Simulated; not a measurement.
# Ge2Pt3: a trial structure relaxed, part 2 of 4

Aim: relax Ge2Pt3 from this start, structure listed in a database for this formula (Pnma, No. 62), and see where it ends.

DFT PBE, scalar-relativistic, plane waves, PAW. Earlier steps stand in the parts before.

## 3. Rough relaxation on the coarse mesh

input.yaml

```yaml
crystal:
  lattice:
    - [12.29927885, 0.0, 0.0]
    - [0.0, 7.58531432, 0.0]
    - [0.0, 0.0, 6.91237385]
  atoms:
    - { symbol: Ge, position: [0.00625002, 0.75, 0.8725393] }
    - { symbol: Ge, position: [0.49374998, 0.25, 0.3725393] }
    - { symbol: Ge, position: [0.99374998, 0.25, 0.1274607] }
    - { symbol: Ge, position: [0.50625002, 0.75, 0.6274607] }
    - { symbol: Ge, position: [0.00863963, 0.75, 0.37834181] }
    - { symbol: Ge, position: [0.49136037, 0.25, 0.87834181] }
    - { symbol: Ge, position: [0.99136037, 0.25, 0.62165819] }
    - { symbol: Ge, position: [0.50863963, 0.75, 0.12165819] }
    - { symbol: Ge, position: [0.25377096, 0.47530942, 0.62579585] }
    - { symbol: Ge, position: [0.24622904, 0.52469058, 0.12579585] }
    - { symbol: Ge, position: [0.74622904, 0.97530942, 0.37420415] }
    - { symbol: Ge, position: [0.75377096, 0.02469058, 0.87420415] }
    - { symbol: Ge, position: [0.74622904, 0.52469058, 0.37420415] }
    - { symbol: Ge, position: [0.75377096, 0.47530942, 0.87420415] }
    - { symbol: Ge, position: [0.25377096, 0.02469058, 0.62579585] }
    - { symbol: Ge, position: [0.24622904, 0.97530942, 0.12579585] }
    - { symbol: Pt, position: [0.21472466, 0.75, 0.84857789] }
    - { symbol: Pt, position: [0.28527534, 0.25, 0.34857789] }
    - { symbol: Pt, position: [0.78527534, 0.25, 0.15142211] }
    - { symbol: Pt, position: [0.71472466, 0.75, 0.65142211] }
    - { symbol: Pt, position: [0.21646554, 0.75, 0.40692707] }
    - { symbol: Pt, position: [0.28353446, 0.25, 0.90692707] }
    - { symbol: Pt, position: [0.78353446, 0.25, 0.59307293] }
    - { symbol: Pt, position: [0.71646554, 0.75, 0.09307293] }
    - { symbol: Pt, position: [0.08898087, 0.05935545, 0.87285253] }
    - { symbol: Pt, position: [0.41101913, 0.94064455, 0.37285253] }
    - { symbol: Pt, position: [0.91101913, 0.55935545, 0.12714747] }
    - { symbol: Pt, position: [0.58898087, 0.44064455, 0.62714747] }
    - { symbol: Pt, position: [0.91101913, 0.94064455, 0.12714747] }
    - { symbol: Pt, position: [0.58898087, 0.05935545, 0.62714747] }
    - { symbol: Pt, position: [0.08898087, 0.44064455, 0.87285253] }
    - { symbol: Pt, position: [0.41101913, 0.55935545, 0.37285253] }
    - { symbol: Pt, position: [0.0911995, 0.05820697, 0.37615988] }
    - { symbol: Pt, position: [0.4088005, 0.94179303, 0.87615988] }
    - { symbol: Pt, position: [0.9088005, 0.55820697, 0.62384012] }
    - { symbol: Pt, position: [0.5911995, 0.44179303, 0.12384012] }
    - { symbol: Pt, position: [0.9088005, 0.94179303, 0.62384012] }
    - { symbol: Pt, position: [0.5911995, 0.05820697, 0.12384012] }
    - { symbol: Pt, position: [0.0911995, 0.44179303, 0.37615988] }
    - { symbol: Pt, position: [0.4088005, 0.55820697, 0.87615988] }
basis:
  ecutwfc: 420
kpoints:
  mp_grid: { grid: [2, 2, 4] }
hamiltonian:
  xc: pbe
scf:
  occupations: { method: gaussian, width: 0.1 }
  lower_state_search: "off"
output:
  forces: true
  stress: true
  eigenvalues: true
relax:
  adjacent_minimum: "off"
  f_tol: 0.04
  max_steps: 70
  cell: { stress_tol: 0.4 }
```

Command:

```bash
$ dft run input.yaml --threads 8 --pin off --max-ram 20480MiB --backend cpu --events-out ev --progress --plain --runs-dir out
```

The program printed:

```text
Warning: RAYON_NUM_THREADS=8 ignored (pool sized by the plan → 8); use --threads N
Engine: dft, aarch64-unknown-linux-gnu
Pseudopotentials: kind: paw
Pseudopotential: Ge, paw, valence charge 14, recommended cutoff 420 eV (normal), Ge.paw
Pseudopotential: Pt, paw, valence charge 18, recommended cutoff 420 eV (normal), Pt.paw
Functional definition: PBE
  parameter kappa = 0.804
  parameter beta = 0.06672455060314922
  exchange = pbe_x(kappa = kappa, mu = beta*pi^2/3)
  correlation = pbe_c(beta = beta)
Crystal: 40 atoms, lattice volume = 644.882 Å³
Basis set: ecut = 420 eV, 12655 PW (Γ), exchange–correlation on 180×108×96 points (8 copies of the dense FFT grid, shifted against one another)
Bands: 394, of which v1, the nominal top of the filled ones, is band 328 counted from 1 (327 counted from 0)
Symmetry: 8 space group operations
Space group: Pnma (ITA 62), of the structure as read, at distance tolerance 8.6e-5 Å
k-points: 12 of 16
Non-local potential: Ge, projectors of the file, l = 0: 2, l = 1: 2, l = 2: 3, l = 3: 1
Non-local potential: Pt, projectors of the file, l = 0: 3, l = 1: 2, l = 2: 2, l = 3: 1
PAW form: soft (Blöchl's): semilocal exchange-correlation on the pseudo side does not see the compensation charge
PAW one-centre angular grid: Ge, 590 points (default); XC on 64 Gauss nodes
PAW one-centre angular grid: Pt, 590 points (default); XC on 64 Gauss nodes
Initial density: superposition of atomic densities (neutral atoms: chi_scale 0, normalization atom), corrected by the library's trained network
Initial wavefunctions: pseudopotential atomic-orbital guess
Functional: x = pbe(κ = 0.804, μ = 0.2195149727645171), c = pbe(β = 0.06672455060314922)
SCF iter   1: F=—  HF=-369288.680822 eV  |F-HF|=—  |Δ(HF+E_count)|=         —  Δρ=4.43e-3  dr2=5.43e-2  ethr=1.77e-3  ⟨swp⟩=5.0  Hψ=15229  notcnv=0  defer=382
preconditioner: auto → Kerker (q_TF=auto, 2.736 Å⁻¹)  [metal: Δε(μ)=0.056 eV  Ē_g=15.925 eV  σ=0.100 eV  W_gap=0.29  n_scr=226 (ndim 8)  ℏωp=31.5 eV  f_vac=0.004  D(μ)=14.50/eV (n_scr^D=94)]
SCF iter   2: F=—  HF=-369288.700157 eV  |F-HF|=—  |Δ(HF+E_count)|=   1.93e-2  Δρ=2.54e-3  dr2=1.98e-2  ethr=8.27e-6  ⟨swp⟩=2.0  Hψ=6372  notcnv=0  defer=385
SCF iter   3: F=—  HF=-369288.704271 eV  |F-HF|=—  |Δ(HF+E_count)|=   4.11e-3  Δρ=3.33e-4  dr2=1.05e-3  ethr=3.01e-6  ⟨swp⟩=2.0  Hψ=5882  notcnv=0  defer=385
SCF iter   4: F=—  HF=-369288.704157 eV  |F-HF|=—  |Δ(HF+E_count)|=   1.14e-4  Δρ=1.59e-4  dr2=3.06e-4  ethr=1.60e-7  ⟨swp⟩=2.0  Hψ=6810  notcnv=0  defer=385
SCF iter   5: F=—  HF=-369288.704081 eV  |F-HF|=—  |Δ(HF+E_count)|=   7.59e-5  Δρ=6.39e-5  dr2=5.93e-5  ethr=4.66e-8  ⟨swp⟩=2.0  Hψ=6838  notcnv=0  defer=385
SCF iter   6: F=—  HF=-369288.705209 eV  |F-HF|=—  |Δ(HF+E_count)|=   1.13e-3  Δρ=2.15e-5  dr2=4.98e-6  ethr=9.03e-9  ⟨swp⟩=2.0  Hψ=5850  notcnv=0  defer=385
SCF iter   7: F=—  HF=-369288.705210 eV  |F-HF|=—  |Δ(HF+E_count)|=   2.31e-7  Δρ=5.69e-6  dr2=2.91e-7  ethr=7.59e-10  ⟨swp⟩=2.0  Hψ=5878  notcnv=0  defer=385
SCF iter   8: F=-369288.705210 eV  HF=-369288.705210 eV  |F-HF|=1.15e-8  |Δ(HF+E_count)|=   2.12e-8  Δρ=1.76e-6  dr2=3.31e-8  ethr=1.52e-11  ⟨swp⟩=8.7  Hψ=18733  notcnv=0
SCF 1 converged in 8 iterations: F = -369288.705210 eV  dr2 = 3.31e-8
relax step   1: F+E_penalty+E_count = -369288.70520955 eV  Δ(F+E_penalty+E_count) = +0.000e0 eV  max|allowed force component| = 1.368e-1 eV/Å  Δτ_max = 0.0000 Å  P = +4.922 GPa  Ω = 644.882 Å³  (8 SCF iters, dr2 threshold 1.00e-7 eV, accepted)
[... 14 lines left out ...]
relax step   2: F+E_penalty+E_count = -369288.79750876 eV  Δ(F+E_penalty+E_count) = -9.230e-2 eV  max|allowed force component| = 7.473e-2 eV/Å  Δτ_max = 0.0129 Å  P = -3.607 GPa  Ω = 677.251 Å³  energy of the carried Pulay correction = -1.310e-2 eV  (7 SCF iters, dr2 threshold 4.00e-6 eV, accepted)
[... 11 lines left out ...]
relax step   3: F+E_penalty+E_count = -369288.97604351 eV  Δ(F+E_penalty+E_count) = -1.785e-1 eV  max|allowed force component| = 2.857e-2 eV/Å  Δτ_max = 0.0129 Å  P = -0.212 GPa  Ω = 663.327 Å³  energy of the carried Pulay correction = -7.545e-3 eV  (6 SCF iters, dr2 threshold 4.00e-6 eV, accepted)
[... 11 lines left out ...]
relax step   4: F+E_penalty+E_count = -369288.98313646 eV  Δ(F+E_penalty+E_count) = -7.093e-3 eV  max|allowed force component| = 2.861e-2 eV/Å  Δτ_max = 0.0000 Å  P = -0.220 GPa  Ω = 663.327 Å³  stress off target by 2.95e-1 GPa  SCF on the basis re-selected at this cell (its energy is not comparable with the rows above)  (6 SCF iters)
basis re-selected at this cell: Δ(F+E_penalty+E_count) = -7.093e-3 eV, ΔP = -0.008 GPa vs the last step (what re-selecting the basis moved, of the pressure what is left beyond the Pulay correction that the steps carried, after the strain that the cell walked since its last selection, with what the two solves' SCF thresholds leave and, on support functions, any second-order correction that the steps lacked; it is no measure of the basis error at this ecutwfc). This SCF's stress stands 2.95e-1 GPa from its target on what of the cell is left free (relax.cell.stress_tol is 4.00e-1 GPa) and its largest allowed force component is 2.86e-2 eV/Å (relax.f_tol is 4.00e-2 eV/Å): within both
SCF converged after 6 iterations
Free energy (F): -369288.983136 eV
Harris-Foulkes:  -369288.983136 eV  (|F-HF|=1.05e-9)
Internal energy: -369288.907045 eV  (E = F + TS)
E sigma→0 (E₀):  -369288.945091 eV
Entropy (-TS):   -0.076091 eV (-1.902 meV/atom)
Fermi energy:    17.752992 eV
--- Per-component energies (eV) ---
  E_band       = -5943.286428
  E_kinetic    = 17113.101242
  E_local      = -74586.075319  (includes V_loc(G=0)·N_el)
  E_nonlocal   = 11501.145293
  E_hartree    = 30152.983992
  E_xc         = -7500.817022
  E_vxc        = -8315.446948  (∫ρ·V_xc dr)
  E_paw        = -259234.466570  (= ΣΔE_a)
  E_vpaw       = -11961.991891  (= ΣTr[D̂ρ^β])
  E_aug_tail   = 0.009486  (compensation charges beyond the density's cutoff)
  E_ewald      = -86734.788146
  E_smearing   = -0.076091  (= −TS)
  E_closure    = 0.000000  (closes the sum)
  Σ components = -369288.983136   (vs F -369288.983136, Δ=0.00e0)
--- Forces (eV/Å), atoms counted from 1 ---
  atom   1  Ge    -0.00659213     0.00000000    -0.00449373
  atom   2  Ge     0.00659213     0.00000000    -0.00449373
  atom   3  Ge     0.00659213     0.00000000     0.00449373
  atom   4  Ge    -0.00659213     0.00000000     0.00449373
  atom   5  Ge     0.00642531     0.00000000     0.00832132
  atom   6  Ge    -0.00642531     0.00000000     0.00832132
  atom   7  Ge    -0.00642531     0.00000000    -0.00832132
  atom   8  Ge     0.00642531     0.00000000    -0.00832132
  atom   9  Ge    -0.01439107     0.00158626     0.00327062
  atom  10  Ge     0.01439107    -0.00158626     0.00327062
  atom  11  Ge     0.01439107     0.00158626    -0.00327062
  atom  12  Ge    -0.01439107    -0.00158626    -0.00327062
  atom  13  Ge     0.01439107    -0.00158626    -0.00327062
  atom  14  Ge    -0.01439107     0.00158626    -0.00327062
  atom  15  Ge    -0.01439107    -0.00158626     0.00327062
  atom  16  Ge     0.01439107     0.00158626     0.00327062
  atom  17  Pt     0.00064631    -0.00000000    -0.01936542
  atom  18  Pt    -0.00064631    -0.00000000    -0.01936542
  atom  19  Pt    -0.00064631    -0.00000000     0.01936542
  atom  20  Pt     0.00064631     0.00000000     0.01936542
  atom  21  Pt    -0.00472174     0.00000000     0.00282106
  atom  22  Pt     0.00472174    -0.00000000     0.00282106
  atom  23  Pt     0.00472174     0.00000000    -0.00282106
  atom  24  Pt    -0.00472174    -0.00000000    -0.00282106
  atom  25  Pt    -0.02860582    -0.01140989     0.01039405
  atom  26  Pt     0.02860582     0.01140989     0.01039405
  atom  27  Pt     0.02860582    -0.01140989    -0.01039405
  atom  28  Pt    -0.02860582     0.01140989    -0.01039405
  atom  29  Pt     0.02860582     0.01140989    -0.01039405
  atom  30  Pt    -0.02860582    -0.01140989    -0.01039405
  atom  31  Pt    -0.02860582     0.01140989     0.01039405
  atom  32  Pt     0.02860582    -0.01140989     0.01039405
  atom  33  Pt    -0.02168011    -0.01264566    -0.00259474
  atom  34  Pt     0.02168011     0.01264566    -0.00259474
  atom  35  Pt     0.02168011    -0.01264566     0.00259474
  atom  36  Pt    -0.02168011     0.01264566     0.00259474
  atom  37  Pt     0.02168011     0.01264566     0.00259474
  atom  38  Pt    -0.02168011    -0.01264566     0.00259474
  atom  39  Pt    -0.02168011     0.01264566    -0.00259474
  atom  40  Pt     0.02168011    -0.01264566    -0.00259474
  max |Σ_I F_I| component: 3.47e-18 eV/Å
--- Stress (GPa, compression-positive) ---
       -0.131535       0.000000       0.000000
        0.000000      -0.294859       0.000000
        0.000000       0.000000      -0.233460
  P = ⅓ Tr σ = -0.2200 GPa (-2.200 kbar)
--- Band table (eV; the first three rows and the last of 12) ---
  k-point 0: bands = ["-80.7692", "-80.7691", "-80.7675", "-80.7675", "-80.7655", "-80.7655", "-80.7638", "-80.7638", "-80.7483", "-80.7482", "-80.7481", "-80.7481", "-80.7441", "-80.7440", "-80.7440", "-80.7440", "-80.7175", "-80.7174", "-80.7157", "-80.7157", "-80.7150", "-80.7150", "-80.7132", "-80.7132", "-35.1590", "-35.1576", "-35.1539", "-35.1538", "-35.1355", "-35.1348", "-35.1336", "-35.1323", "-35.1120", "-35.1109", "-35.1095", "-35.1092", "-35.1089", "-35.1087", "-35.1080", "-35.1060", "-35.0620", "-35.0527", "-35.0434", "-35.0327", "-35.0226", "-35.0222", "-35.0205", "-35.0204", "-35.0190", "-35.0159", "-35.0119", "-35.0088", "-35.0075", "-35.0026", "-34.9990", "-34.9970", "-34.9863", "-34.9863", "-34.9822", "-34.9817", "-34.9718", "-34.9713", "-34.9712", "-34.9694", "-34.9659", "-34.9658", "-34.9616", "-34.9608", "-34.9586", "-34.9584", "-34.9454", "-34.9428", "-34.9422", "-34.9420", "-34.9379", "-34.9319", "-34.9317", "-34.9314", "-34.9313", "-34.9232", "-34.9209", "-34.9186", "-34.9085", "-34.9047", "-34.8990", "-34.8975", "-34.8964", "-34.8935", "-34.8932", "-34.8918", "-34.8888", "-34.8881", "-34.8853", "-34.8830", "-34.8793", "-34.8756", "-7.1559", "-7.1552", "-7.1544", "-7.1539", "-7.1520", "-7.1516", "-7.1511", "-7.1505", "-7.1460", "-7.1456", "-7.1434", "-7.1424", "-7.1422", "-7.1421", "-7.1420", "-7.1419", "-7.1399", "-7.1392", "-7.1392", "-7.1384", "-7.1379", "-7.1374", "-7.1364", "-7.1362", "-7.1351", "-7.1351", "-7.1348", "-7.1348", "-7.1339", "-7.1336", "-7.1322", "-7.1322", "-7.1309", "-7.1306", "-7.1306", "-7.1304", "-7.1290", "-7.1290", "-7.1271", "-7.1269", "-7.1253", "-7.1251", "-7.1232", "-7.1222", "-7.1207", "-7.1207", "-7.1199", "-7.1196", "-7.1188", "-7.1184", "-7.1178", "-7.1177", "-7.1175", "-7.1174", "-7.1171", "-7.1158", "-7.1157", "-7.1156", "-7.1152", "-7.1150", "-7.1105", "-7.1104", "-7.1103", "-7.1095", "-7.1056", "-7.1056", "-7.1005", "-7.1000", "-7.0997", "-7.0997", "-7.0996", "-7.0989", "-7.0862", "-7.0860", "-7.0842", "-7.0841", "-7.0787", "-7.0787", "-7.0786", "-7.0786", "5.5527", "6.4153", "6.5562", "7.7177", "7.7884", "7.8262", "7.9022", "8.0478", "8.0486", "8.0709", "8.2359", "8.2380", "8.4385", "8.4386", "8.4841", "8.4998", "10.0798", "10.0819", "10.3448", "10.6740", "10.7221", "11.3162", "11.3594", "11.4240", "11.4318", "11.7385", "11.7468", "11.9152", "11.9182", "12.0116", "12.0981", "12.1106", "12.1218", "12.1888", "12.2020", "12.4597", "12.4701", "12.4933", "12.5056", "12.5366", "12.6463", "12.6548", "12.7028", "12.7663", "12.7779", "12.8420", "12.8465", "12.9129", "12.9322", "12.9721", "12.9976", "13.0061", "13.0133", "13.0647", "13.0896", "13.1200", "13.1525", "13.1829", "13.1862", "13.1930", "13.2652", "13.3108", "13.3261", "13.4818", "13.4868", "13.5244", "13.5377", "13.5576", "13.5892", "13.5995", "13.6140", "13.6184", "13.6390", "13.7627", "13.9088", "13.9494", "14.0136", "14.0259", "14.0662", "14.1598", "14.1869", "14.1943", "14.3228", "14.3256", "14.3487", "14.4000", "14.4252", "14.4560", "14.4663", "14.5022", "14.5064", "14.5910", "14.5931", "14.6198", "14.6397", "14.7002", "14.7502", "14.8021", "14.8536", "15.0110", "15.0168", "15.0341", "15.1083", "15.1970", "15.2331", "15.3086", "15.3408", "15.3682", "15.4144", "15.4235", "15.4298", "15.5008", "15.5176", "15.5200", "15.5289", "15.5384", "15.5462", "15.5923", "15.6040", "15.6202", "15.6202", "15.7296", "15.7346", "15.7408", "15.7750", "15.7773", "15.8224", "15.8572", "15.8781", "15.8826", "15.9161", "15.9704", "16.0536", "16.1129", "16.1301", "16.1476", "16.1540", "16.2046", "16.2245", "16.2291", "16.2455", "16.2845", "16.3196", "16.3610", "16.4008", "16.5422", "16.5560", "16.5862", "17.2520", "17.2728", "17.3022", "17.3566", "17.4411", "17.4641", "17.5444", "17.5525", "17.6650", "18.5640", "18.7007", "18.8882", "19.3138", "19.3780", "19.5852", "19.8488", "19.9001", "19.9877", "20.0055", "20.2675", "20.3098", "20.4590", "20.4623", "20.4733", "20.5649", "20.5857", "20.6675", "20.7430", "20.9963", "21.0078", "21.1649", "21.6300", "21.6382", "21.7248", "21.7355", "21.9139", "22.0544", "22.0977", "22.6172", "22.6178", "22.8236", "22.9786", "23.0334", "23.0689", "23.3399", "23.4805", "23.7391", "23.8004", "23.9162", "23.9458", "23.9477", "23.9757", "24.0466", "24.0849", "24.3425", "24.4063", "24.7193", "24.7437", "24.8098", "24.9319", "25.2558", "25.3447", "25.3678", "25.3783", "25.4080", "25.6679", "25.7013", "25.7456", "25.8173", "25.8197"]
[... 3 lines left out ...]
--- Relaxed structure (3 steps of the walk, 3 accepted, 1 SCFs on fresh bases) ---
  F+E_penalty+E_count = -369288.98313646 eV   max|allowed force component| = 2.861e-2 eV/Å   (the final SCF, on the basis selected at the relaxed cell)
  cell:  # Å, volume = 663.3269 Å³
    - [12.380077373558889, 0.0, 0.0]
    - [0.0, 7.622013115082308, 0.0]
    - [0.0, 0.0, 7.029663711753587]
  atoms:
    - { symbol: Ge, position: [0.0056572073276611465, 0.75, 0.8725546781909422] }
    - { symbol: Ge, position: [0.4943427926723389, 0.25, 0.37255467819094207] }
    - { symbol: Ge, position: [0.9943427926723388, 0.25, 0.1274453218090579] }
    - { symbol: Ge, position: [0.5056572073276611, 0.75, 0.6274453218090579] }
    - { symbol: Ge, position: [0.008666483904827037, 0.75, 0.3784996568069227] }
    - { symbol: Ge, position: [0.49133351609517295, 0.25, 0.8784996568069227] }
    - { symbol: Ge, position: [0.9913335160951728, 0.25, 0.6215003431930773] }
    - { symbol: Ge, position: [0.5086664839048269, 0.75, 0.1215003431930773] }
    - { symbol: Ge, position: [0.25417386759167615, 0.47326949610550423, 0.6255010429296582] }
    - { symbol: Ge, position: [0.24582613240832382, 0.5267305038944958, 0.1255010429296581] }
    - { symbol: Ge, position: [0.7458261324083237, 0.9732694961055043, 0.3744989570703419] }
    - { symbol: Ge, position: [0.7541738675916762, 0.026730503894495817, 0.8744989570703419] }
    - { symbol: Ge, position: [0.7458261324083237, 0.5267305038944958, 0.3744989570703419] }
    - { symbol: Ge, position: [0.7541738675916762, 0.47326949610550423, 0.8744989570703419] }
    - { symbol: Ge, position: [0.25417386759167615, 0.026730503894495817, 0.6255010429296582] }
    - { symbol: Ge, position: [0.24582613240832382, 0.9732694961055043, 0.1255010429296581] }
    - { symbol: Pt, position: [0.21464458794375685, 0.75, 0.8457119544253955] }
    - { symbol: Pt, position: [0.2853554120562431, 0.25, 0.34571195442539543] }
    - { symbol: Pt, position: [0.785355412056243, 0.25, 0.1542880455746046] }
    - { symbol: Pt, position: [0.7146445879437568, 0.75, 0.6542880455746046] }
    - { symbol: Pt, position: [0.21687887634271558, 0.75, 0.40870830965097066] }
    - { symbol: Pt, position: [0.2831211236572844, 0.25, 0.9087083096509707] }
    - { symbol: Pt, position: [0.7831211236572845, 0.25, 0.5912916903490293] }
    - { symbol: Pt, position: [0.7168788763427154, 0.75, 0.09129169034902933] }
    - { symbol: Pt, position: [0.08921068515494245, 0.06045659126222907, 0.8725547092642931] }
    - { symbol: Pt, position: [0.4107893148450575, 0.939543408737771, 0.3725547092642933] }
    - { symbol: Pt, position: [0.9107893148450575, 0.5604565912622291, 0.1274452907357068] }
    - { symbol: Pt, position: [0.5892106851549425, 0.43954340873777104, 0.6274452907357069] }
    - { symbol: Pt, position: [0.9107893148450575, 0.939543408737771, 0.1274452907357068] }
    - { symbol: Pt, position: [0.5892106851549425, 0.06045659126222907, 0.6274452907357069] }
    - { symbol: Pt, position: [0.08921068515494245, 0.43954340873777104, 0.8725547092642931] }
    - { symbol: Pt, position: [0.4107893148450575, 0.5604565912622291, 0.3725547092642933] }
    - { symbol: Pt, position: [0.09163201542212128, 0.059324973313322246, 0.3763571131479552] }
    - { symbol: Pt, position: [0.4083679845778787, 0.9406750266866778, 0.8763571131479553] }
    - { symbol: Pt, position: [0.9083679845778787, 0.5593249733133222, 0.6236428868520449] }
    - { symbol: Pt, position: [0.5916320154221212, 0.4406750266866778, 0.12364288685204483] }
    - { symbol: Pt, position: [0.9083679845778787, 0.9406750266866778, 0.6236428868520449] }
    - { symbol: Pt, position: [0.5916320154221212, 0.059324973313322246, 0.12364288685204483] }
    - { symbol: Pt, position: [0.09163201542212128, 0.4406750266866778, 0.3763571131479552] }
    - { symbol: Pt, position: [0.4083679845778787, 0.5593249733133222, 0.8763571131479553] }
```

It took 3.8 min on 8 threads of Arm Neoverse V1, shared host; peak memory 9.2 GiB.

Step by step:

```
step  E - E(step 1) (eV/cell)  largest force component (eV/Å)  pressure (GPa)  volume (Å³)
   1                   0.0000                          0.1368            4.92       644.88
   2                  -0.0923                          0.0747           -3.61       677.25
   3                  -0.2708                          0.0286           -0.21       663.33
   4                  -0.2779                          0.0286           -0.22       663.33
```

Step 1 is the start. Step 4 repeats the geometry before it on a plane-wave basis chosen anew for that cell, so its energy need not be comparable with the rows above.

|  | before | after | change |
| --- | --- | --- | --- |
| a (Å) | 12.299 | 12.380 | +0.7 % |
| b (Å) | 7.585 | 7.622 | +0.5 % |
| c (Å) | 6.912 | 7.030 | +1.7 % |
| volume (Å³/atom) | 16.12 | 16.58 | +2.9 % |
| shortest distance (Å) | 2.549 | 2.572 | +0.9 % |
| space group (0.01 Å) | Pnma | Pnma | same |

Forces and stress were held to the start's 8 operations: a distortion of lower symmetry was not tested.

(Continued in part 3 of 4.)
